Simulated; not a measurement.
# Ni3Sn4: one candidate structure

Where does Ni3Sn4 go from the start given, structure reported for this formula (C2/m, No. 12)?

Computed with an electronic-structure code (DFT PBE, scalar-relativistic, plane waves, PAW, unless a step's input says otherwise).

### Step 1. The system as given

Symmetry: C2/m, No. 12, monoclinic system. The conventional cell has a = 12.214 Å, b = 4.060 Å, c = 5.219 Å, α = 90.00°, β = 105.00°, γ = 90.00°. Ni (site symmetry 2/m) has 6 Sn at 2.54 to 2.61 Å and 2 Ni at 2.75 Å as nearest neighbours. Ni (site symmetry m) has 3 Ni at 2.65 to 2.75 Å and 7 Sn at 2.65 to 2.77 Å as nearest neighbours. Sn (site symmetry m) is surrounded by 5 Ni at 2.54 to 2.68 Å. Around Sn (site symmetry m) lie 5 Ni at 2.61 to 2.77 Å and 1 Sn at 2.93 Å.

Coordinates:

```cif
data_structure
_symmetry_space_group_name_H-M 'C2/m'
_symmetry_Int_Tables_number 12
_cell_length_a 12.2140
_cell_length_b 4.0600
_cell_length_c 5.2190
_cell_angle_alpha 90.000
_cell_angle_beta 105.000
_cell_angle_gamma 90.000
_cell_volume 249.99
loop_
_atom_site_label
_atom_site_type_symbol
_atom_site_symmetry_multiplicity
_atom_site_Wyckoff_symbol
_atom_site_fract_x
_atom_site_fract_y
_atom_site_fract_z
_atom_site_occupancy
Ni1 Ni 2 a 0.00000 0.00000 0.00000 1
Ni2 Ni 4 i 0.21470 0.00000 0.33690 1
Sn1 Sn 4 i 0.17180 0.00000 0.81230 1
Sn2 Sn 4 i 0.42860 0.00000 0.68640 1
```

### Step 2. A first look at the start

File input.yaml:

```yaml
crystal:
  lattice:
    - [6.107, -2.03, 0.0]
    - [6.107, 2.03, 0.0]
    - [-1.35078, 0.0, 5.04117]
  atoms:
    - { symbol: Ni, position: [0.0, 0.0, 0.0], spin: 2.0 }
    - { symbol: Ni, position: [0.2147, 0.2147, 0.3369], spin: 2.0 }
    - { symbol: Ni, position: [0.7853, 0.7853, 0.6631], spin: 2.0 }
    - { symbol: Sn, position: [0.1718, 0.1718, 0.8123] }
    - { symbol: Sn, position: [0.8282, 0.8282, 0.1877] }
    - { symbol: Sn, position: [0.4286, 0.4286, 0.6864] }
    - { symbol: Sn, position: [0.5714, 0.5714, 0.3136] }
basis:
  ecutwfc: 420
kpoints:
  mp_grid: { grid: [6, 6, 4] }
hamiltonian:
  xc: pbe
scf:
  occupations: { method: gaussian, width: 0.1 }
  lower_state_search: "off"
output:
  forces: true
  stress: true
  eigenvalues: true
  populations: true
magnetization:
  spin_polarized: true
```

Run with:

```
> dft run input.yaml --threads 4 --pin off --max-ram 10240MiB --backend cpu --events-out ev --progress --plain --runs-dir out
```

What it wrote (excerpt; [...] marks lines left out):

```text
[...]
SCF converged after 15 iterations
Magnetization: 0.0000 μB (55.0000 up, 55.0000 down)
Absolute magnetization: 0.0000 μB (∫|ρ↑−ρ↓|, with the PAW one-centre terms)
Spin contamination: 0.0000 ħ² per cell (⟨S²⟩ above its minimum at these occupations)
[...]
Free energy (F): -41617.464951 eV
[...]
E sigma→0 (E₀):  -41617.454166 eV
Entropy (-TS):   -0.021570 eV (-3.081 meV/atom)
Fermi energy:    14.474881 eV
[...]
--- Forces (eV/Å), atoms counted from 1 ---
  atom   1  Ni     0.00000000     0.00000000    -0.00000000
  atom   2  Ni     0.05599615     0.00000000    -0.02924448
  atom   3  Ni    -0.05599615     0.00000000     0.02924448
  atom   4  Sn    -0.03969112    -0.00000000    -0.00329027
  atom   5  Sn     0.03969112     0.00000000     0.00329027
  atom   6  Sn    -0.00535180     0.00000000     0.00263823
  atom   7  Sn     0.00535180    -0.00000000    -0.00263823
[...]
--- Stress (GPa, compression-positive) ---
        2.782135       0.000000      -0.399250
        0.000000       2.678420       0.000000
       -0.399250       0.000000       3.567866
  P = ⅓ Tr σ = 3.0095 GPa (30.095 kbar)
--- Band table (eV; the first three rows and the last of 94) ---
[...]
--- Löwdin populations: 7 sites ---
  site symbol       q [e]    m [muB]
     0     Ni     17.5872     0.0000
     1     Ni     17.5690     0.0000
     2     Ni     17.5690     0.0000
     3     Sn     14.1502     0.0000
     4     Sn     14.1502     0.0000
     5     Sn     14.1750    -0.0000
     6     Sn     14.1750    -0.0000
  spilling = 0.005676 (of n_electrons = 110.000000)
```

Run time: 24 s. Hardware: 4 threads of Arm Neoverse V1, shared host; peak memory 0.94 GiB.

By site:

| atom | Löwdin electrons |
| --- | --- |
| Ni1 | 17.59 |
| Ni2 | 17.57 |
| Ni3 | 17.57 |
| Sn4 | 14.15 |
| Sn5 | 14.15 |
| Sn6 | 14.18 |
| Sn7 | 14.18 |

The Löwdin counts miss 0.62 of the 110 electrons, which the atomic orbitals do not span, so they are no charges.

The probe gives pressure 3.0 GPa, largest force 0.06 eV/Å, gap on this mesh none (metal). The gap decides the next run's mesh: 10×10×8 points.

(Continued in part 2 of 2.)
